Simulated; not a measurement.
# C2H4SSi: one molecule under many settings, part 2 of 2

Gaussian basis; the settings change from run to run. The steps go on from the part before.

## Step 7: SVWN5/cc-pVTZ

in.yaml reads:

```yaml
crystal:
  periodic: [false, false, false]
  atoms:
    - {symbol: S, position_ang: [-0.593928, 2.188850, 0.194592]}
    - {symbol: C, position_ang: [-0.070389, 0.552608, 0.194424]}
    - {symbol: C, position_ang: [0.593060, -0.239631, 1.044100]}
    - {symbol: Si, position_ang: [0.152587, -1.126022, -0.456542]}
    - {symbol: H, position_ang: [-1.174903, 2.181279, -1.014924]}
    - {symbol: H, position_ang: [1.033523, -0.135076, 2.026336]}
    - {symbol: H, position_ang: [1.135259, -1.400644, -1.532947]}
    - {symbol: H, position_ang: [-0.983108, -2.078366, -0.510839]}
basis:
  gaussian: {orbitals: cc-pVTZ}
hamiltonian: {xc: {name: SVWN5}}
```

Command:

```sh
$ dft run in.yaml --threads 2 --pin off --events-out ev --progress --plain --max-ram 4352MiB
```

What it wrote:

```text
Functional definition: SVWN5
  name "SVWN5"
  cite "Dirac, Proc. Camb. Phil. Soc. 26, 376 (1930) doi:10.1017/S0305004100016108"
  cite "Slater, Phys. Rev. 81, 385 (1951) doi:10.1103/PhysRev.81.385"
  cite "Vosko, Wilk & Nusair, Can. J. Phys. 58, 1200 (1980) doi:10.1139/p80-159"
  exchange = slater_x
  correlation = vwn5_c
1111 factors; their error is unknown
mean field evaluation 1: about -20747.3585 eV, gradient 8.1e1 eV
mean field evaluation 2: about -20627.1307 eV, gradient 1.8e2 eV
mean field evaluation 4: about -20762.4330 eV, gradient 1.8e1 eV
mean field evaluation 8: about -20763.3420 eV, gradient 2.1e-1 eV
mean field evaluation 16: about -20763.2975 eV, gradient 1.3e-4 eV
mean field -20763.29745647 eV, -763.0371076566 hartree, gradient 4.2e-5 eV, S^2 0.000000; 0 other end points of the search recorded, 0 dependent functions left out
reference -20763.29749189 eV, -763.0371089583 hartree; 23, 23 occupied and 161, 161 virtual orbitals, 1111 factors
Total energy: -20763.29749189 eV, -763.0371089583 hartree
```

Run time: 2.7 s. Hardware: 2 threads of Intel Xeon at 2.50GHz, shared host.

## Step 8: LC-wPBE/ANO-RCC-VTZP

Options: charge -1, multiplicity 2, atoms shaken by 0.03 Å.

in.yaml reads:

```yaml
crystal:
  periodic: [false, false, false]
  atoms:
    - {symbol: S, position_ang: [-0.575130, 2.166012, 0.172906]}
    - {symbol: C, position_ang: [-0.120416, 0.607129, 0.170906]}
    - {symbol: C, position_ang: [0.642242, -0.281676, 1.086453]}
    - {symbol: Si, position_ang: [0.123907, -1.203436, -0.489754]}
    - {symbol: H, position_ang: [-1.162822, 2.198945, -1.042371]}
    - {symbol: H, position_ang: [1.029877, -0.172708, 2.007763]}
    - {symbol: H, position_ang: [1.167258, -1.378555, -1.582716]}
    - {symbol: H, position_ang: [-0.932181, -2.086380, -0.478780]}
basis:
  gaussian: {orbitals: ANO-RCC-VTZP}
total_charge: -1
magnetization: {spin_polarized: true, initial_magnetization: 1}
hamiltonian: {xc: {name: LC-wPBE}}
```

Launched as before.

What it wrote:

```text
Functional definition: LC-wPBE
  name "LC-wPBE"
  cite "Vydrov & Scuseria, J. Chem. Phys. 125, 234109 (2006) doi:10.1063/1.2409292"
  cite "Heyd & Scuseria, J. Chem. Phys. 120, 7274 (2004) doi:10.1063/1.1668634"
  cite "Ernzerhof & Perdew, J. Chem. Phys. 109, 3313 (1998) doi:10.1063/1.476928"
  cite "Perdew, Burke & Ernzerhof, Phys. Rev. Lett. 77, 3865 (1996) doi:10.1103/PhysRevLett.77.3865"
  parent pbe
  parameter omega = 0.4/bohr
  exchange = pbe_x_sr(omega) + exact_x_lr(omega)
  correlation = pbe_c
1323 factors; their error is unknown
488 factors; integrals over basis functions are off by at most 8.7e-5 eV
mean field evaluation 1: about -20886.8602 eV, gradient 2.1e1 eV
mean field evaluation 2: about -20886.5952 eV, gradient 2.5e1 eV
mean field evaluation 4: about -20889.6715 eV, gradient 1.8e0 eV
mean field evaluation 8: about -20889.7114 eV, gradient 1.5e-1 eV
mean field evaluation 16: about -20889.6623 eV, gradient 6.4e-2 eV
mean field evaluation 32: about -20889.7760 eV, gradient 1.5e-5 eV
mean field -20889.77597200 eV, -767.6851073723 hartree, gradient 1.5e-5 eV, S^2 0.750973; 6 other end points of the search recorded, 0 dependent functions left out
reference -20889.77597201 eV, -767.6851073727 hartree; 24, 23 occupied and 160, 161 virtual orbitals, 1323 factors
Total energy: -20889.77597201 eV, -767.6851073727 hartree
Relativity: scalar
```

Wall time 65 s (2 threads of Intel Xeon at 2.50GHz, shared host); peak memory 0.78 GiB.

⟨S²⟩ 0.751.

## Step 9: wB97X/aug-cc-pVDZ

Set apart from the defaults: charge +1, multiplicity 2.

in.yaml reads:

```yaml
crystal:
  periodic: [false, false, false]
  atoms:
    - {symbol: S, position_ang: [-0.593928, 2.188850, 0.194592]}
    - {symbol: C, position_ang: [-0.070389, 0.552608, 0.194424]}
    - {symbol: C, position_ang: [0.593060, -0.239631, 1.044100]}
    - {symbol: Si, position_ang: [0.152587, -1.126022, -0.456542]}
    - {symbol: H, position_ang: [-1.174903, 2.181279, -1.014924]}
    - {symbol: H, position_ang: [1.033523, -0.135076, 2.026336]}
    - {symbol: H, position_ang: [1.135259, -1.400644, -1.532947]}
    - {symbol: H, position_ang: [-0.983108, -2.078366, -0.510839]}
basis:
  gaussian: {orbitals: aug-cc-pVDZ}
total_charge: 1
magnetization: {spin_polarized: true, initial_magnetization: 1}
hamiltonian: {xc: {name: wB97X}}
output: {forces: true}
```

Same command.

What it wrote:

```text
Functional definition: wB97X
  name "wB97X"
  cite "Chai & Head-Gordon, J. Chem. Phys. 128, 084106 (2008) doi:10.1063/1.2834918"
  cite "Becke, J. Chem. Phys. 107, 8554 (1997) doi:10.1063/1.475007"
  parameter omega = 0.3/bohr
  parameter cx = 0.157706
  parameter cx1 = 0.726479
  parameter cx2 = 1.04760
  parameter cx3 = -5.70635
  parameter cx4 = 13.2794
  parameter css1 = -4.33879
  parameter css2 = 18.2308
  parameter css3 = -31.7430
  parameter css4 = 17.2901
  parameter cos1 = 2.37031
  parameter cos2 = -11.3995
  parameter cos3 = 6.58405
  parameter cos4 = -3.78132
  # The coefficients of nought are those of the uniform gas.
  exchange = spin_sum(e_x_unif_sr(omega)*poly(b97_u_x, 1 - cx, cx1, cx2, cx3, cx4)) + cx*exact_x_sr(omega)
      + exact_x_lr(omega)
  correlation = spin_sum(e_c_pw_same_spin*poly(b97_u_same, 1, css1, css2, css3, css4))
      + integral(e_c_pw_opposite_spin*poly(b97_u_opposite, 1, cos1, cos2, cos3, cos4))
1373 factors; integrals over basis functions are off by at most 9.6e-4 eV
599 factors; integrals over basis functions are off by at most 7.4e-6 eV
mean field evaluation 1: about -20830.8014 eV, gradient 4.2e1 eV
mean field evaluation 2: about -20829.1865 eV, gradient 4.5e1 eV
mean field evaluation 4: about -20840.4098 eV, gradient 1.6e0 eV
mean field evaluation 8: about -20840.4479 eV, gradient 3.2e-1 eV
mean field evaluation 16: about -20840.4515 eV, gradient 3.0e-3 eV
mean field evaluation 32: about -20840.3098 eV, gradient 1.4e0 eV
mean field -20840.45150156 eV, -765.8724665171 hartree, gradient 3.6e-6 eV, S^2 0.775912; 2 other end points of the search recorded, 0 dependent functions left out
the calculation of the forces begins
reference -20840.45144599 eV, -765.8724644746 hartree; 23, 22 occupied and 113, 114 virtual orbitals, 1373 factors
Total energy: -20840.45144599 eV, -765.8724644746 hartree
Atom 0 at    -0.593928     2.188850     0.194592 Å, force     0.639459    -0.945596     0.698435 eV/Å
Atom 1 at    -0.070389     0.552608     0.194424 Å, force    -1.694493     2.810436    -1.648427 eV/Å
Atom 2 at     0.593060    -0.239631     1.044100 Å, force     1.299244    -0.639311     2.269604 eV/Å
Atom 3 at     0.152587    -1.126022    -0.456542 Å, force    -0.261525    -1.636421    -1.627365 eV/Å
Atom 4 at    -1.174903     2.181279    -1.014924 Å, force    -0.205346    -0.014602    -0.435409 eV/Å
Atom 5 at     1.033523    -0.135076     2.026336 Å, force     0.144678     0.061577     0.340183 eV/Å
Atom 6 at     1.135259    -1.400644    -1.532947 Å, force     0.187960     0.229568     0.129657 eV/Å
Atom 7 at    -0.983108    -2.078366    -0.510839 Å, force    -0.109978     0.134349     0.273322 eV/Å
Dipole moment:    -0.075414     0.126139    -0.072698 e Å
```

Run time: 48 s. Hardware: 2 threads of Intel Xeon at 2.50GHz, shared host; peak memory 0.63 GiB.

Largest force 3.672 eV/Å, ⟨S²⟩ 0.776.

## Step 10: revPBE0/ANO-RCC-VTZP

This run has D3(BJ) dispersion.

in.yaml: that of step 9 with these lines changed.

```diff
@@ -12,6 +12,3 @@
 basis:
-  gaussian: {orbitals: aug-cc-pVDZ}
-total_charge: 1
-magnetization: {spin_polarized: true, initial_magnetization: 1}
-hamiltonian: {xc: {name: wB97X}}
-output: {forces: true}
+  gaussian: {orbitals: ANO-RCC-VTZP}
+hamiltonian: {xc: {name: revPBE0}, dispersion: d3bj}
```

The command is unchanged.

What it wrote:

```text
Functional definition: revPBE0
  name "revPBE0"
  cite "Zhang & Yang, Phys. Rev. Lett. 80, 890 (1998) doi:10.1103/PhysRevLett.80.890"
  cite "Adamo & Barone, J. Chem. Phys. 110, 6158 (1999) doi:10.1063/1.478522"
  cite "Perdew, Burke & Ernzerhof, Phys. Rev. Lett. 77, 3865 (1996) doi:10.1103/PhysRevLett.77.3865"
  parameter a = 0.25
  parameter kappa = 1.245
  parameter beta = 0.06672455060314922
  exchange = (1 - a)*pbe_x(kappa = kappa, mu = beta*pi^2/3) + a*exact_x
  correlation = pbe_c(beta = beta)
1391 factors; their error is unknown
mean field evaluation 1: about -20886.9182 eV, gradient 5.7e1 eV
mean field evaluation 2: about -20873.3341 eV, gradient 8.5e1 eV
mean field evaluation 4: about -20894.7218 eV, gradient 3.2e0 eV
mean field evaluation 8: about -20894.9009 eV, gradient 1.9e-1 eV
mean field -20894.90091989 eV, -767.8734457335 hartree, gradient 6.0e-5 eV, S^2 0.000000; 0 other end points of the search recorded, 0 dependent functions left out
reference -20894.90097396 eV, -767.8734477204 hartree; 23, 23 occupied and 161, 161 virtual orbitals, 1391 factors
Total energy: -20895.31899812 eV, -767.8888098251 hartree
Relativity: scalar
```

It took 9.6 s on 2 threads of Intel Xeon at 2.50GHz, shared host; peak memory 0.39 GiB.

## Step 11: The runs in one table

| level | charge | multiplicity | geometry | functions | energy (eV) | time |
| --- | --- | --- | --- | --- | --- | --- |
| CAM-B3LYP/def2-TZVP | 1 | 2 | shaken | 160 | -20880.879 | 23 s |
| wPBEh/cc-pVTZ-DK | 0 | 3 | shaken | 184 | -20884.811 | 18 s |
| RPBE/def2-SVPD | 0 | 1 | relaxed | 123 | -20842.244 | 2.9 s |
| r2SCAN/6-31G | 0 | 1 | relaxed | 52 | -20843.555 | 4.4 s |
| wB97M-V/STO-3G | 0 | 1 | relaxed | 32 | -20613.998 | 30 s |
| SVWN5/cc-pVTZ | 0 | 1 | relaxed | 184 | -20763.297 | 2.7 s |
| LC-wPBE/ANO-RCC-VTZP | -1 | 2 | shaken | 184 | -20889.776 | 65 s |
| wB97X/aug-cc-pVDZ | 1 | 2 | relaxed | 136 | -20840.451 | 48 s |
| revPBE0/ANO-RCC-VTZP | 0 | 1 | relaxed | 184 | -20895.319 | 9.6 s |

## Step 12: What came out

What follows sums up all 2 parts.

| quantity | value |
| --- | --- |
| runs | 9 |
| quickest | SVWN5/cc-pVTZ, 2.7 s |
| slowest | LC-wPBE/ANO-RCC-VTZP, 65 s |
| spread of total energies, same state and geometry | 281.3 eV |
| dipole, same state and geometry | 0.57 to 1.21 D |

**Reading.** Run time spans a factor of 24, from SVWN5/cc-pVTZ to LC-wPBE/ANO-RCC-VTZP. The jobs differ in tasks and options as well as level. Total energies at one charge and spin differ by 281 eV between levels, so only differences within one level mean anything. Some of these runs are scalar-relativistic and others not, which shifts the totals of all-electron atoms past neon by eV; core potentials, where a basis has them, take the core out of the total altogether. At the PBE0-D4/def2-TZVP geometry and in the same state, runs without warnings or point charges leave forces up to 1.26 eV/Å (wB97M-V/STO-3G).
